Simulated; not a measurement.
**CH3FSiTe: inputs that go wrong**

3 inputs were typed for CH3FSiTe. Each is run as it stands; the log then has to tell whether the result can be used.

Method: the settings change from run to run; program: unnamed code, Gaussian basis.

1 further run of the same task is left out (for a known fault of the program).

### Step 1. The relaxed structure

The structure was relaxed beforehand with PBE0-D4 in a triple-zeta def2 set. Te takes a core potential in def2 sets; no spin-orbit term is included.

7 atoms, charge 0, spin multiplicity 1.

Atoms are counted from 1 here; the program's logs count them from 0.

Bond lengths: F1–C2 1.359 Å, C2–Si3 1.860 Å, C2–Te4 2.233 Å, C2–H5 1.086 Å, Si3–Te4 2.434 Å, Si3–H6 1.479 Å, Si3–H7 1.481 Å. Angles: F1–C2–Si3 119.7°, F1–C2–Te4 115.3°, F1–C2–H5 110.7°, Si3–C2–Te4 72.3°, Si3–C2–H5 122.6°, Te4–C2–H5 109.6°, C2–Si3–Te4 60.9°, C2–Si3–H6 115.5°, C2–Si3–H7 118.6°, Te4–Si3–H6 118.7°, Te4–Si3–H7 119.8°, H6–Si3–H7 113.5°, C2–Te4–Si3 46.7°.

### Step 2. Attempt 1

Contents of in.yaml:

```yaml
crystal:
  periodic: [false, false, false]
  atoms:
    - {symbol: F, position_ang: [-1.180018, -1.449381, 0.629295]}
    - {symbol: C, position_ang: [-0.359354, -0.808685, -0.244303]}
    - {symbol: Si, position_ang: [0.551214, 0.720076, 0.297684]}
    - {symbol: Te, position_ang: [-1.267179, 0.933224, -1.306248]}
    - {symbol: H, position_ang: [0.047445, -1.506458, -0.970980]}
    - {symbol: H, position_ang: [0.317529, 1.136789, 1.696954]}
    - {symbol: H, position_ang: [1.951662, 0.906436, -0.148102]}
basis:
  gaussian: {orbitals: def2-mTZVP}
hamiltonian: {xc: {name: HF}}
correlation: {active_space: {window: {electrons: 40, orbitals: 30}}}
```

On the command line:

```console
$ dft run in.yaml --threads 2 --pin off --events-out ev --progress --plain --max-ram 4352MiB
```

Log:

```text
Functional definition: HF
  name "HF"
  cite "Fock, Z. Phys. 61, 126 (1930) doi:10.1007/BF01340294"
  parent pbe
  exchange = exact_x
  correlation = 0
1030 factors; integrals over basis functions are off by at most 1.0e-3 eV
mean field evaluation 1: about -18910.0234 eV, gradient 2.3e1 eV
mean field evaluation 2: about -18910.1571 eV, gradient 2.3e1 eV
mean field evaluation 4: about -18911.7526 eV, gradient 3.2e0 eV
mean field evaluation 8: about -18911.7959 eV, gradient 2.4e-1 eV
mean field -18911.79648857 eV, -694.9957020788 hartree, gradient 3.2e-6 eV, S^2 0.000000; 0 other end points of the search recorded, 0 dependent functions left out
reference -18911.79648857 eV, -694.9957020788 hartree; 28, 28 occupied and 77, 77 virtual orbitals, 1030 factors
Error: with its determinants' occupation strings and the model space of its search, the run needs 172.20 GiB of memory, and 4.25 GiB are given
refused for memory
```

Run time: 19 s. Hardware: 2 threads of Arm Neoverse V1, shared host; peak memory 0.81 GiB.

Diagnosis: The run stopped with a refusal. The line that matters: «with its determinants' occupation strings and the model space of its search, the run needs 172.20 GiB of memory, and 4.25 GiB are given» The memory limit is under what the program plans for this job. It asks for 172.20 GiB, and 4.25 GiB are there. The cure: give it more memory, or shrink what the message names as the largest carriers.

### Step 3. Attempt 2

Contents of in.yaml:

```yaml
crystal:
  periodic: [false, false, false]
  atoms:
    - {symbol: F, position_ang: [-1.180018, -1.449381, 0.629295]}
    - {symbol: C, position_ang: [-0.359354, -0.808685, -0.244303]}
    - {symbol: Si, position_ang: [0.551214, 0.720076, 0.297684]}
    - {symbol: Te, position_ang: [-1.267179, 0.933224, -1.306248]}
    - {symbol: H, position_ang: [0.047445, -1.506458, -0.970980]}
    - {symbol: H, position_ang: [0.317529, 1.136789, 1.696954]}
    - {symbol: H, position_ang: [1.951662, 0.906436, -0.148102]}
basis:
  gaussian: {orbitals: ANO-RCC-VTZP, final_grid: {core_spheres: 1, valence_spheres: 1, degree: 5}}
hamiltonian: {xc: {name: r2SCAN}}
output: {forces: true}
```

The command is unchanged.

Log (excerpt; [...] marks lines left out):

```text
Functional definition: r2SCAN
  name "r2SCAN"
  cite "Furness, Kaplan, Ning, Perdew & Sun, J. Phys. Chem. Lett. 11, 8208 (2020) doi:10.1021/acs.jpclett.0c02405"
  cite "Furness, Kaplan, Ning, Perdew & Sun, J. Phys. Chem. Lett. 11, 9248 (2020) doi:10.1021/acs.jpclett.0c03077"
  parent r2scan
[...]
1547 factors; their error is unknown
[...]
a density is far from that of the atoms, so the factors are made again for it
1521 factors; integrals over basis functions are off by at most 1.0e-3 eV
[...]
mean field -196682.81748999 eV, -7227.9602263552 hartree, gradient 2.3e-5 eV, S^2 0.000000; 0 other end points of the search recorded, 0 dependent functions left out
[...]
reference -196682.81753159 eV, -7227.9602278841 hartree; 42, 42 occupied and 162, 162 virtual orbitals, 1521 factors
Total energy: -196682.81753159 eV, -7227.9602278841 hartree
Relativity: scalar
Atom 0 at    -1.180018    -1.449381     0.629295 Å, force     8.232257     2.348685   -12.959791 eV/Å
Atom 1 at    -0.359354    -0.808685    -0.244303 Å, force    -8.887036    29.355779     4.860471 eV/Å
Atom 2 at     0.551214     0.720076     0.297684 Å, force   -13.800204   -12.077466   -16.155485 eV/Å
Atom 3 at    -1.267179     0.933224    -1.306248 Å, force    19.136119   -22.200448    19.581704 eV/Å
Atom 4 at     0.047445    -1.506458    -0.970980 Å, force    -2.742673     5.274654     5.431714 eV/Å
Atom 5 at     0.317529     1.136789     1.696954 Å, force     0.781380    -1.590056    -2.468732 eV/Å
Atom 6 at     1.951662     0.906436    -0.148102 Å, force    -2.719845    -1.111148     1.710119 eV/Å
Dipole moment:     0.071970     0.302764    -0.354964 e Å
```

Wall time 48 s (2 threads of Arm Neoverse V1, shared host); peak memory 0.71 GiB.

What is wrong: The run converged, but a converged run isn't a right one. The integration grid is far too coarse. Its energy carries the error of the grid. To mend it, drop final_grid and take the default grid.

### Step 4. Attempt 3

Contents of in.yaml:

```yaml
crystal:
  periodic: [false, false, false]
  atoms:
    - {symbol: F, position_ang: [-1.175522, -1.485159, 0.670828]}
    - {symbol: C, position_ang: [-0.369512, -0.826829, -0.251595]}
    - {symbol: Si, position_ang: [0.599667, 0.732445, 0.234761]}
    - {symbol: Te, position_ang: [-1.277500, 0.960237, -1.307861]}
    - {symbol: H, position_ang: [0.049149, -1.550072, -1.024128]}
    - {symbol: H, position_ang: [0.307127, 1.193587, 1.638537]}
    - {symbol: H, position_ang: [1.996467, 0.893529, -0.181442]}
basis:
  gaussian: {orbitals: LANL2DZ}
hamiltonian: {xc: {name: B97M-V}}
output: {forces: true}
```

Same command.

Log:

```text
Error: <dir> can't be read: No such file or directory (os error 2)
```

It took 0.05 s on 2 threads of Arm Neoverse V1, shared host.

Diagnosis: The run ended at the input check. The line that matters: «<dir> can't be read: No such file or directory (os error 2)» The basis set isn't in the library under that name. Fix: choose a basis that the program's library holds for every element. Its coordinates are also moved off the relaxed structure.

### Step 5. How the tries ended

```csv
attempt,level,ended,cause,time
1,HF/def2-mTZVP,refused,the memory limit is under what the program plans for this job,19 s
2,r2SCAN/ANO-RCC-VTZP,converged,the integration grid is far too coarse,48 s
3,B97M-V/LANL2DZ,refused,the basis set isn't in the library under that name,0.05 s
```

In words: 2 refused, 1 converged. The dangerous case is the input that converges on a wrong geometry, charge, spin, basis or grid: often only a look at the input shows it.
